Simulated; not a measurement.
Molecular dynamics of Mo2H15N4O8, charge -1

Input:

```yaml
accuracy: low
crystal:
  lattice:
    - [6.509315, -3.4012, 0.0]
    - [6.509315, 3.4012, 0.0]
    - [-3.656859, 0.0, 7.120413]
  atoms:
    - { symbol: H, position: [0.37186418, 0.4580031, 0.73082559] }
    - { symbol: H, position: [0.41526354, 0.46625539, 0.07288644] }
    - { symbol: H, position: [0.4743374, 0.58688762, 0.69259438] }
    - { symbol: H, position: [0.2371999, 0.52233271, 0.55643862] }
    - { symbol: H, position: [0.34592522, 0.71971149, 0.26701152] }
    - { symbol: H, position: [0.62238336, 0.48249537, 0.23973045] }
    - { symbol: H, position: [0.46991588, 0.33296634, 0.55958125] }
    - { symbol: H, position: [0.81998518, 0.74413077, 0.8517574] }
    - { symbol: H, position: [0.03197133, 0.04336253, -0.03909169] }
    - { symbol: H, position: [-0.04491317, 0.25071848, 0.20400753] }
    - { symbol: H, position: [0.67602441, 0.87019915, 0.68212869] }
    - { symbol: H, position: [0.84403641, 0.58828666, 0.6372285] }
    - { symbol: H, position: [0.18830354, 0.1474021, 0.12311875] }
    - { symbol: H, position: [0.11674997, 0.02255507, 0.21403987] }
    - { symbol: H, position: [0.96562776, 0.75389372, 0.76211776] }
    - { symbol: Mo, position: [0.8882754, 0.81940211, 0.32538161] }
    - { symbol: Mo, position: [0.13093201, 0.19002859, 0.71030255] }
    - { symbol: "N", position: [0.45270094, 0.57803643, 0.18566731] }
    - { symbol: "N", position: [0.41641234, 0.48459223, 0.6476427] }
    - { symbol: "N", position: [0.83455952, 0.73753794, 0.73482061] }
    - { symbol: "N", position: [0.05805934, 0.12855809, 0.12061129] }
    - { symbol: O, position: [1.0916238, 0.89784803, 0.38956261] }
    - { symbol: O, position: [0.15776917, 0.00252515, 0.82232225] }
    - { symbol: O, position: [0.87242145, 0.31656675, 0.56513952] }
    - { symbol: O, position: [0.6462942, 0.03928402, 0.4186825] }
    - { symbol: O, position: [0.01343418, 0.57448966, 0.43033532] }
    - { symbol: O, position: [0.34557444, 0.99192621, 0.58484158] }
    - { symbol: O, position: [0.81673153, 0.79182956, 0.07778579] }
    - { symbol: O, position: [0.2061445, 0.4193197, 0.84816621] }
total_charge: -1
basis:
  ecutwfc: 420.0
kpoints:
  mp_grid: { grid: [2, 2, 2] }
hamiltonian:
  xc: pbe
scf:
  occupations: { method: fermi_dirac, width: 0.05 }
  lower_state_search: "off"
md:
  timestep: 0.5
  n_steps: 140
  ensemble: nvt_langevin
  temperature: 1560.0
  initial_velocities: maxwell_boltzmann
  seed: 325580
  friction: 0.005
```

Command:

```bash
$ dft run input.yaml --threads 1 --pin off --max-ram 3072MiB --backend cpu --events-out ev --progress --plain --runs-dir out
```

It goes on from the last frame of an earlier run, with new velocities.

Output, in part (step lines):

```
md step     0: t =     0.00 fs  T =  1506.2 K  F+E_penalty+E_count = -16225.39324929 eV  E_kin = 5.646077 eV  (13 SCF iters)
md step     1: t =     0.50 fs  T =  1525.1 K  F+E_penalty+E_count = -16225.33510444 eV  E_kin = 5.716846 eV  (10 SCF iters)
md step     2: t =     1.00 fs  T =  1504.9 K  F+E_penalty+E_count = -16225.33304944 eV  E_kin = 5.641046 eV  (10 SCF iters)
md step     3: t =     1.50 fs  T =  1507.3 K  F+E_penalty+E_count = -16225.37824961 eV  E_kin = 5.650292 eV  (10 SCF iters)
md step     4: t =     2.00 fs  T =  1547.8 K  F+E_penalty+E_count = -16225.42123016 eV  E_kin = 5.801849 eV  (10 SCF iters)
md step     5: t =     2.50 fs  T =  1576.0 K  F+E_penalty+E_count = -16225.40371924 eV  E_kin = 5.907587 eV  (7 SCF iters)
md step     6: t =     3.00 fs  T =  1516.4 K  F+E_penalty+E_count = -16225.27952610 eV  E_kin = 5.684291 eV  (7 SCF iters)
md step     7: t =     3.50 fs  T =  1456.2 K  F+E_penalty+E_count = -16225.05109518 eV  E_kin = 5.458482 eV  (7 SCF iters)
[... lines left out ...]
md step   140: t =    70.00 fs  T =  1343.2 K  F+E_penalty+E_count = -16223.65729375 eV  E_kin = 5.034952 eV  (11 SCF iters)
```

The steps, from the saved trajectory:

```tsv
time (fs)	T (K)	potential energy less start (eV)
0.0	1506	0.000
2.0	1548	-0.028
4.0	1411	0.642
6.0	1176	1.648
8.0	1340	0.915
10.0	1510	0.301
12.0	1461	0.426
14.0	1475	0.260
16.0	1210	1.101
18.0	1306	0.770
20.0	1553	-0.172
22.0	1363	0.419
24.0	1517	-0.258
26.0	1435	0.114
28.0	1483	0.020
30.0	1653	-0.495
32.0	1548	-0.043
34.0	1559	-0.372
36.0	1524	0.061
38.0	1417	0.493
40.0	1437	0.395
42.0	1674	-0.127
44.0	1563	0.284
46.0	1323	0.923
48.0	1362	0.970
50.0	1628	0.287
52.0	1667	0.447
54.0	1782	0.072
56.0	1660	0.272
58.0	1480	1.244
60.0	1399	1.435
62.0	1507	0.852
64.0	1524	0.965
66.0	1579	0.590
68.0	1452	1.066
70.0	1343	1.736
```

The run went to its last step. A run of 0.07 ps of so small a system gives no equilibrium averages. Limits of this set-up: coarse k mesh, low accuracy level, charged cell in a uniform background, uncorrected.

Mean squared displacements from the first frame to the last, about the centre of mass: H 1.67 Å², Mo 0.14 Å², N 0.45 Å², O 0.36 Å².

Last frame:

```xyz
29
Lattice="6.5093 -3.4012 0.0000 6.5093 3.4012 0.0000 -3.6569 0.0000 7.1204" Properties=species:S:1:pos:R:3
H 3.575 -1.208 3.856
H 6.152 -0.200 0.751
H 3.758 -0.028 5.462
H 3.363 1.022 4.366
H 6.872 1.191 0.897
H 5.801 0.654 2.086
H 4.872 0.061 4.230
H 8.047 0.172 6.206
H -0.521 1.756 1.024
H 0.397 0.660 2.015
H 7.128 0.809 4.852
H 6.476 -0.742 5.144
H 1.905 0.078 -0.073
H -0.444 0.024 0.666
H 8.185 -0.529 4.679
Mo 9.563 -0.258 2.045
Mo -0.256 0.069 5.176
N 6.693 0.305 1.496
N 3.772 0.065 4.426
N 7.331 -0.075 5.283
N -0.004 0.806 1.102
O 11.194 -0.710 2.212
O -1.524 -0.506 6.402
O 5.760 -1.861 4.383
O 2.697 -2.025 2.887
O 2.075 1.825 2.863
O 6.947 2.398 3.914
O 9.155 -0.422 0.250
O 0.888 0.534 6.492
```

Time of the run: 17 min on 1 thread of Arm Neoverse V2, with other jobs on the host, peak memory 0.7 GiB.
